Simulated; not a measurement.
Molecular dynamics of NaTaGeO5

Input:

```yaml
accuracy: low
crystal:
  lattice:
    - [0.31395, 4.458, 6.734614]
    - [0.31395, -4.458, 6.734614]
    - [6.843, 0.0, 0.0]
  atoms:
    - { symbol: Na, position: [0.20052435, 0.51875245, 0.07923345] }
    - { symbol: Na, position: [0.2927423, 0.94560755, 0.42208117] }
    - { symbol: Ta, position: [0.01854947, -0.01792971, -0.00719416] }
    - { symbol: Ta, position: [0.26998539, 0.23651403, 0.7456617] }
    - { symbol: Ge, position: [0.94884074, 0.30160544, 0.34588823] }
    - { symbol: Ge, position: [0.57935032, 0.17150217, 0.09929278] }
    - { symbol: O, position: [0.97549488, 0.76917609, 0.15021762] }
    - { symbol: O, position: [0.55950927, 0.70047279, 0.38407133] }
    - { symbol: O, position: [0.16164255, 0.26392082, 0.48369956] }
    - { symbol: O, position: [1.02157255, 0.08046492, 0.24005056] }
    - { symbol: O, position: [0.35664376, 0.19303359, 0.02622557] }
    - { symbol: O, position: [0.496607, 0.36951803, 0.21551258] }
    - { symbol: O, position: [0.77233437, 0.33156397, 0.48723745] }
    - { symbol: O, position: [0.88719014, 0.47792581, 0.16187239] }
    - { symbol: O, position: [0.77993417, 0.13830972, 0.94675436] }
    - { symbol: O, position: [0.64717246, -0.00929004, 0.27579174] }
    - { symbol: Na, position: [0.73043602, 0.02397766, 0.61573041] }
    - { symbol: Na, position: [0.81465159, 0.39173116, 0.84236786] }
    - { symbol: Ta, position: [0.50590886, 0.48432181, 0.4679953] }
    - { symbol: Ta, position: [0.76205605, 0.73427484, 0.21533549] }
    - { symbol: Ge, position: [0.46203399, 0.77150619, 0.84916418] }
    - { symbol: Ge, position: [0.04519687, 0.68366144, 0.61930556] }
    - { symbol: O, position: [0.46028783, 0.30112885, 0.65982602] }
    - { symbol: O, position: [0.10544872, 0.13079618, 0.85402332] }
    - { symbol: O, position: [0.65612558, 0.76611396, 0.96119809] }
    - { symbol: O, position: [0.53511692, 0.54965302, 0.74842145] }
    - { symbol: O, position: [0.84168455, 0.72614474, 0.52217757] }
    - { symbol: O, position: [0.03958216, 0.86513162, 0.72335447] }
    - { symbol: O, position: [0.27002136, 0.81130648, 0.01934571] }
    - { symbol: O, position: [0.41267456, 0.95436842, 0.6962278] }
    - { symbol: O, position: [0.23315813, 0.63782784, 0.46635543] }
    - { symbol: O, position: [0.07590692, 0.50933985, 0.79201793] }
basis:
  ecutwfc: 420.0
kpoints:
  mp_grid: { grid: [1, 1, 1] }
hamiltonian:
  xc: pbe
scf:
  occupations: { method: fermi_dirac, width: 0.05 }
  lower_state_search: "off"
md:
  timestep: 1.5
  n_steps: 400
  ensemble: nve
  temperature: 1920.0
  initial_velocities: maxwell_boltzmann
  seed: 853637
```

Run as:

```bash
$ dft run input.yaml --threads 2 --pin off --max-ram 5120MiB --backend cpu --events-out ev --progress --plain --runs-dir out
```

It goes on from the last frame of an earlier run, with new velocities.

Output, in part (step lines):

```
md step     0: t =     0.00 fs  T =  1920.0 K  F+E_penalty+E_count = -74221.80911581 eV  E_kin = 7.693555 eV  conserved = -74214.11556067 eV  (10 SCF iters)
md step     1: t =     1.50 fs  T =  1927.3 K  F+E_penalty+E_count = -74221.83936923 eV  E_kin = 7.722895 eV  conserved = -74214.11647410 eV  (10 SCF iters)
md step     2: t =     3.00 fs  T =  1931.8 K  F+E_penalty+E_count = -74221.85831466 eV  E_kin = 7.740737 eV  conserved = -74214.11757752 eV  (10 SCF iters)
md step     3: t =     4.50 fs  T =  1928.5 K  F+E_penalty+E_count = -74221.84686622 eV  E_kin = 7.727693 eV  conserved = -74214.11917287 eV  (10 SCF iters)
md step     4: t =     6.00 fs  T =  1911.3 K  F+E_penalty+E_count = -74221.77970051 eV  E_kin = 7.658768 eV  conserved = -74214.12093293 eV  (10 SCF iters)
md step     5: t =     7.50 fs  T =  1874.0 K  F+E_penalty+E_count = -74221.63091794 eV  E_kin = 7.509124 eV  conserved = -74214.12179395 eV  (6 SCF iters)
md step     6: t =     9.00 fs  T =  1814.0 K  F+E_penalty+E_count = -74221.38960735 eV  E_kin = 7.268947 eV  conserved = -74214.12066025 eV  (5 SCF iters)
md step     7: t =    10.50 fs  T =  1736.4 K  F+E_penalty+E_count = -74221.07519506 eV  E_kin = 6.957840 eV  conserved = -74214.11735486 eV  (4 SCF iters)
[... lines left out ...]
md step   400: t =   600.00 fs  T =  1637.6 K  F+E_penalty+E_count = -74220.68185232 eV  E_kin = 6.561949 eV  conserved = -74214.11990298 eV  (10 SCF iters)
```

The steps, from the saved trajectory:

```tsv
time (fs)	T (K)	potential energy less start (eV)	conserved less start (meV/atom)
0.0	1920	0.000	0.00
19.5	1526	1.577	-0.01
39.0	1560	1.438	-0.09
58.5	1242	2.720	0.09
78.0	1550	1.484	-0.02
97.5	1566	1.413	-0.11
117.0	1531	1.560	0.06
136.5	1282	2.564	0.25
156.0	1612	1.235	0.04
175.5	1407	2.058	0.07
195.0	1552	1.472	-0.03
214.5	1411	2.037	-0.01
234.0	1520	1.608	0.09
253.5	1876	0.175	-0.07
273.0	1805	0.455	-0.17
292.5	1393	2.114	0.12
312.0	1394	2.115	0.17
331.5	1470	1.805	0.06
351.0	1356	2.262	0.06
370.5	1340	2.327	0.15
390.0	1580	1.367	0.12
409.5	1519	1.610	0.16
429.0	1565	1.429	0.23
448.5	1549	1.490	0.09
468.0	1449	1.890	0.10
487.5	1260	2.652	0.21
507.0	1320	2.413	0.24
526.5	1676	0.978	0.00
546.0	1359	2.254	0.23
565.5	1480	1.770	0.17
585.0	1534	1.550	0.10
```

All steps were run. The conserved energy stayed within 0.38 meV per atom of its start (net change -0.14 meV per atom), so the integration is sound. A run of 0.6 ps of so small a system gives no equilibrium averages. Limits of this set-up: coarse k mesh, low accuracy level.

Mean squared displacements from the first frame to the last, about the centre of mass: Na 0.39 Å², Ta 0.04 Å², Ge 0.05 Å², O 0.11 Å².

Last frame:

```xyz
32
Lattice="0.3140 4.4580 6.7346 0.3140 -4.4580 6.7346 6.8430 0.0000 0.0000" Properties=species:S:1:pos:R:3
Na 1.059 -1.709 5.352
Na 2.722 -2.634 7.738
Ta -0.217 0.064 0.007
Ta 5.244 0.051 3.392
Ge 2.747 3.012 8.444
Ge 1.193 1.774 5.095
O 1.115 0.851 11.475
O 3.007 -0.491 8.403
O 3.570 -0.342 2.683
O 2.166 4.370 7.409
O 0.024 0.785 4.051
O 1.917 0.734 6.257
O 4.009 1.974 7.606
O 1.440 2.000 9.062
O 6.878 2.838 6.003
O 2.074 2.746 4.182
Na 4.891 3.046 4.766
Na 6.325 1.685 8.173
Ta 3.765 0.112 6.775
Ta 1.887 0.235 9.976
Ge 6.080 -1.518 8.325
Ge 4.396 -2.634 4.938
O 4.397 0.552 5.112
O 6.130 -0.526 1.729
O 6.873 -0.329 9.355
O 5.495 -0.189 7.351
O 3.619 0.726 10.840
O 5.325 -3.831 5.913
O 0.476 -2.369 7.205
O 5.006 -2.426 9.363
O 3.368 -1.590 5.965
O 5.530 -1.733 3.918
```

The run took 17 min on 2 threads of Arm Neoverse V1, with other jobs on the host, peak memory 0.59 GiB.
